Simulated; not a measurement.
# C₂₆H₂₇Cl₃: single points with varied inputs, part 2 of 2

Gaussian basis; the settings change from run to run. The steps go on from the part before.

## (5) PBE/6-31G

This run has charge +1, multiplicity 2, restricted open-shell orbitals, high accuracy.

in.yaml

```yaml
crystal:
  periodic: [false, false, false]
  atoms:
    - {symbol: C, position_ang: [-0.853808, -1.898870, 2.931940]}
    - {symbol: C, position_ang: [-0.364603, -1.331060, 1.605296]}
    - {symbol: C, position_ang: [-1.223720, -0.168586, 1.077646]}
    - {symbol: C, position_ang: [-0.705189, 0.377550, -0.265554]}
    - {symbol: C, position_ang: [0.729577, 0.925964, -0.237684]}
    - {symbol: C, position_ang: [1.176802, 1.439301, -1.618520]}
    - {symbol: C, position_ang: [1.166585, 0.387365, -2.744785]}
    - {symbol: C, position_ang: [1.754735, 0.975897, -4.032082]}
    - {symbol: C, position_ang: [1.881362, -0.885503, -2.333112]}
    - {symbol: C, position_ang: [1.214234, -2.119525, -2.323266]}
    - {symbol: C, position_ang: [1.853140, -3.295671, -1.918715]}
    - {symbol: C, position_ang: [3.189303, -3.236849, -1.518051]}
    - {symbol: Cl, position_ang: [4.000708, -4.691948, -1.004923]}
    - {symbol: C, position_ang: [3.886281, -2.023594, -1.523696]}
    - {symbol: C, position_ang: [3.227622, -0.862210, -1.929427]}
    - {symbol: C, position_ang: [0.912274, 2.000913, 0.814138]}
    - {symbol: C, position_ang: [0.103297, 3.149816, 0.832468]}
    - {symbol: C, position_ang: [0.275628, 4.145928, 1.794482]}
    - {symbol: C, position_ang: [1.277672, 3.996069, 2.758247]}
    - {symbol: Cl, position_ang: [1.500803, 5.234670, 3.965065]}
    - {symbol: C, position_ang: [2.100437, 2.868056, 2.766276]}
    - {symbol: C, position_ang: [1.908677, 1.882447, 1.794248]}
    - {symbol: C, position_ang: [-2.685534, -0.546549, 0.941107]}
    - {symbol: C, position_ang: [-3.684690, 0.190909, 1.592538]}
    - {symbol: C, position_ang: [-5.038029, -0.131766, 1.458300]}
    - {symbol: C, position_ang: [-5.399836, -1.215110, 0.655018]}
    - {symbol: Cl, position_ang: [-7.084216, -1.632769, 0.477163]}
    - {symbol: C, position_ang: [-4.428717, -1.972500, -0.007322]}
    - {symbol: C, position_ang: [-3.083522, -1.631342, 0.141123]}
    - {symbol: H, position_ang: [-0.899437, -1.111855, 3.704902]}
    - {symbol: H, position_ang: [-0.180144, -2.689438, 3.299409]}
    - {symbol: H, position_ang: [-1.863992, -2.330956, 2.841325]}
    - {symbol: H, position_ang: [-0.316719, -2.129186, 0.839360]}
    - {symbol: H, position_ang: [0.673272, -0.974531, 1.725670]}
    - {symbol: H, position_ang: [-1.168441, 0.648428, 1.821760]}
    - {symbol: H, position_ang: [-0.764771, -0.432078, -1.013385]}
    - {symbol: H, position_ang: [-1.394168, 1.166102, -0.620661]}
    - {symbol: H, position_ang: [1.407312, 0.096531, 0.027492]}
    - {symbol: H, position_ang: [2.197787, 1.852286, -1.520785]}
    - {symbol: H, position_ang: [0.538610, 2.289039, -1.924621]}
    - {symbol: H, position_ang: [0.116453, 0.115356, -2.953672]}
    - {symbol: H, position_ang: [1.704734, 0.251631, -4.860007]}
    - {symbol: H, position_ang: [2.812538, 1.255619, -3.893211]}
    - {symbol: H, position_ang: [1.205428, 1.883159, -4.333210]}
    - {symbol: H, position_ang: [0.165654, -2.165257, -2.638635]}
    - {symbol: H, position_ang: [1.325054, -4.252816, -1.913224]}
    - {symbol: H, position_ang: [4.932708, -1.998245, -1.209604]}
    - {symbol: H, position_ang: [3.779597, 0.084352, -1.927464]}
    - {symbol: H, position_ang: [-0.686106, 3.273079, 0.083793]}
    - {symbol: H, position_ang: [-0.356258, 5.037040, 1.803664]}
    - {symbol: H, position_ang: [2.877868, 2.767214, 3.527012]}
    - {symbol: H, position_ang: [2.553707, 0.996996, 1.797711]}
    - {symbol: H, position_ang: [-3.397770, 1.038782, 2.224388]}
    - {symbol: H, position_ang: [-5.810177, 0.447666, 1.970273]}
    - {symbol: H, position_ang: [-4.732325, -2.817762, -0.629817]}
    - {symbol: H, position_ang: [-2.327664, -2.232180, -0.376362]}
basis:
  gaussian: {orbitals: 6-31G}
total_charge: 1
magnetization: {spin_polarized: false, initial_magnetization: 1}
hamiltonian: {xc: {name: PBE}}
accuracy: high
output: {forces: true}
```

Run with:

```sh
$ dft run in.yaml --threads 2 --pin off --events-out ev --progress --plain --max-ram 32768MiB --backend cuda --devices 0, --max-vram 18GiB
```

Output:

```text
Functional definition: PBE
  name "PBE"
  cite "Perdew, Burke & Ernzerhof, Phys. Rev. Lett. 77, 3865 (1996) doi:10.1103/PhysRevLett.77.3865"
  parent pbe
  parameter kappa = 0.804
  parameter beta = 0.06672455060314922
  exchange = pbe_x(kappa = kappa, mu = beta*pi^2/3)
  correlation = pbe_c(beta = beta)
8960 factors; integrals over basis functions are off by at most 3.0e-8 eV
mean field evaluation 1: about -64851.6261 eV, gradient 1.3e2 eV
mean field evaluation 2: about -64851.4693 eV, gradient 1.3e2 eV
mean field evaluation 4: about -64854.4281 eV, gradient 1.2e2 eV
mean field evaluation 8: about -64902.5447 eV, gradient 1.4e1 eV
mean field evaluation 16: about -64903.7555 eV, gradient 2.0e-1 eV
mean field evaluation 32: about -64898.1772 eV, gradient 2.1e1 eV
mean field evaluation 64: about -64902.9946 eV, gradient 4.5e0 eV
mean field evaluation 96: about -64841.1952 eV, gradient 1.3e2 eV
mean field evaluation 128: about -64898.6667 eV, gradient 7.8e0 eV
mean field -64903.75680798 eV, -2385.1690693467 hartree, gradient 6.2e-8 eV, S^2 0.750000; 8 other end points of the search recorded, 0 dependent functions left out
the calculation of the forces begins
reference -64903.75681474 eV, -2385.1690695951 hartree; 117, 116 occupied and 210, 211 virtual orbitals, 8960 factors
Total energy: -64903.75681474 eV, -2385.1690695951 hartree
Atom 0 at    -0.853808    -1.898870     2.931940 Å, force    -0.105329    -0.101064     0.306023 eV/Å
Atom 1 at    -0.364603    -1.331060     1.605296 Å, force     0.270153    -0.225720    -0.165124 eV/Å
Atom 2 at    -1.223720    -0.168586     1.077646 Å, force    -0.238931     0.082714     0.392270 eV/Å
Atom 3 at    -0.705189     0.377550    -0.265554 Å, force    -0.328960     0.085481    -0.502416 eV/Å
Atom 4 at     0.729577     0.925964    -0.237684 Å, force     0.147690    -0.150979     0.576100 eV/Å
Atom 5 at     1.176802     1.439301    -1.618520 Å, force     0.167892     0.583543    -0.174598 eV/Å
Atom 6 at     1.166585     0.387365    -2.744785 Å, force    -0.310895    -0.517906     0.106005 eV/Å
Atom 7 at     1.754735     0.975897    -4.032082 Å, force     0.255657     0.230230    -0.352234 eV/Å
Atom 8 at     1.881362    -0.885503    -2.333112 Å, force    -0.162366     0.375869    -0.145506 eV/Å
Atom 9 at     1.214234    -2.119525    -2.323266 Å, force    -0.538410    -0.509062    -0.069394 eV/Å
Atom 10 at     1.853140    -3.295671    -1.918715 Å, force    -0.545986    -0.193482    -0.141511 eV/Å
Atom 11 at     3.189303    -3.236849    -1.518051 Å, force    -0.296128     0.644362    -0.219486 eV/Å
Atom 12 at     4.000708    -4.691948    -1.004923 Å, force     0.627670    -1.127309     0.392498 eV/Å
Atom 13 at     3.886281    -2.023594    -1.523696 Å, force     0.406906     0.344236     0.078521 eV/Å
Atom 14 at     3.227622    -0.862210    -1.929427 Å, force     0.689359     0.267930     0.129680 eV/Å
Atom 15 at     0.912274     2.000913     0.814138 Å, force    -0.046405    -0.290413    -0.376713 eV/Å
Atom 16 at     0.103297     3.149816     0.832468 Å, force    -0.575353     0.513845    -0.170811 eV/Å
Atom 17 at     0.275628     4.145928     1.794482 Å, force    -0.427591     0.216942    -0.307459 eV/Å
Atom 18 at     1.277672     3.996069     2.758247 Å, force    -0.123441    -0.443263    -0.487955 eV/Å
Atom 19 at     1.500803     5.234670     3.965065 Å, force     0.170670     0.924335     0.902689 eV/Å
Atom 20 at     2.100437     2.868056     2.766276 Å, force     0.424245    -0.442991     0.124672 eV/Å
Atom 21 at     1.908677     1.882447     1.794248 Å, force     0.634693    -0.251105     0.389300 eV/Å
Atom 22 at    -2.685534    -0.546549     0.941107 Å, force     0.479228     0.099217     0.014985 eV/Å
Atom 23 at    -3.684690     0.190909     1.592538 Å, force    -0.403944     0.591610     0.420427 eV/Å
Atom 24 at    -5.038029    -0.131766     1.458300 Å, force     0.034417     0.537506     0.410513 eV/Å
Atom 25 at    -5.399836    -1.215110     0.655018 Å, force     0.609374     0.109935     0.038302 eV/Å
Atom 26 at    -7.084216    -1.632769     0.477163 Å, force    -1.213876    -0.296962    -0.128010 eV/Å
Atom 27 at    -4.428717    -1.972500    -0.007322 Å, force     0.301725    -0.415757    -0.358008 eV/Å
Atom 28 at    -3.083522    -1.631342     0.141123 Å, force    -0.004719    -0.669242    -0.483455 eV/Å
Atom 29 at    -0.899437    -1.111855     3.704902 Å, force     0.008946     0.006705     0.046972 eV/Å
Atom 30 at    -0.180144    -2.689438     3.299409 Å, force     0.007610    -0.020838     0.013453 eV/Å
Atom 31 at    -1.863992    -2.330956     2.841325 Å, force    -0.023975    -0.041884     0.010908 eV/Å
Atom 32 at    -0.316719    -2.129186     0.839360 Å, force    -0.005562    -0.064788    -0.031484 eV/Å
Atom 33 at     0.673272    -0.974531     1.725670 Å, force     0.056368     0.029587     0.012742 eV/Å
Atom 34 at    -1.168441     0.648428     1.821760 Å, force     0.011457     0.087014     0.053745 eV/Å
Atom 35 at    -0.764771    -0.432078    -1.013385 Å, force     0.010115    -0.038155    -0.070814 eV/Å
Atom 36 at    -1.394168     1.166102    -0.620661 Å, force    -0.040220     0.066609    -0.028528 eV/Å
Atom 37 at     1.407312     0.096531     0.027492 Å, force     0.089606    -0.083108     0.013832 eV/Å
Atom 38 at     2.197787     1.852286    -1.520785 Å, force     0.060267     0.026868     0.023244 eV/Å
Atom 39 at     0.538610     2.289039    -1.924621 Å, force    -0.030367     0.040544    -0.074182 eV/Å
Atom 40 at     0.116453     0.115356    -2.953672 Å, force    -0.087762    -0.008188    -0.030508 eV/Å
Atom 41 at     1.704734     0.251631    -4.860007 Å, force    -0.017763    -0.019830    -0.015410 eV/Å
Atom 42 at     2.812538     1.255619    -3.893211 Å, force     0.054173     0.026733    -0.024856 eV/Å
Atom 43 at     1.205428     1.883159    -4.333210 Å, force    -0.030247     0.016449     0.001897 eV/Å
Atom 44 at     0.165654    -2.165257    -2.638635 Å, force     0.049058    -0.014120    -0.024906 eV/Å
Atom 45 at     1.325054    -4.252816    -1.913224 Å, force    -0.004734     0.052653    -0.024844 eV/Å
Atom 46 at     4.932708    -1.998245    -1.209604 Å, force    -0.026289     0.031720    -0.026258 eV/Å
Atom 47 at     3.779597     0.084352    -1.927464 Å, force    -0.009764    -0.057656    -0.020067 eV/Å
Atom 48 at    -0.686106     3.273079     0.083793 Å, force     0.032023     0.022537     0.012869 eV/Å
Atom 49 at    -0.356258     5.037040     1.803664 Å, force    -0.003186    -0.028325    -0.033652 eV/Å
Atom 50 at     2.877868     2.767214     3.527012 Å, force    -0.006594    -0.036221    -0.028811 eV/Å
Atom 51 at     2.553707     0.996996     1.797711 Å, force    -0.006904     0.038940     0.019404 eV/Å
Atom 52 at    -3.397770     1.038782     2.224388 Å, force    -0.036385    -0.038070    -0.023111 eV/Å
Atom 53 at    -5.810177     0.447666     1.970273 Å, force     0.054907    -0.000696     0.011028 eV/Å
Atom 54 at    -4.732325    -2.817762    -0.629817 Å, force     0.046930     0.017188     0.012696 eV/Å
Atom 55 at    -2.327664    -2.232180    -0.376362 Å, force    -0.049051     0.015834     0.025339 eV/Å
Dipole moment:     0.008740     0.224300    -0.291330 e Å
```

It took 57 s on 1 × H100 (card shared with other runs) with 2 threads of AMD EPYC 7R13, shared host; peak host memory 2.4 GiB.

Largest force 1.349 eV/Å.

## (6) The runs in one table

```
           level  charge  multiplicity  geometry  functions  energy (eV)  time
 r2SCAN50/6-31G*       0             1   relaxed        501   -64946.230  11 s
  r2SCAN/cc-pVDZ       0             1    scaled        553   -64934.389   9 s
r2SCAN0/def2-SVP       0             3    shaken        553   -64912.744  19 s
       PBE/6-31G       1             2   relaxed        327   -64903.757  57 s
```

## (7) What came out

The summary covers parts 1 to 2.

```
quantity                value
    runs                    4
quickest  r2SCAN/cc-pVDZ, 9 s
 slowest      PBE/6-31G, 57 s
```

**Reading.** The runs differ in state or geometry as well as level, so their energies can't be set against each other. PBE/6-31G took 6 times as long as r2SCAN/cc-pVDZ. The jobs differ in tasks and options as well as level.
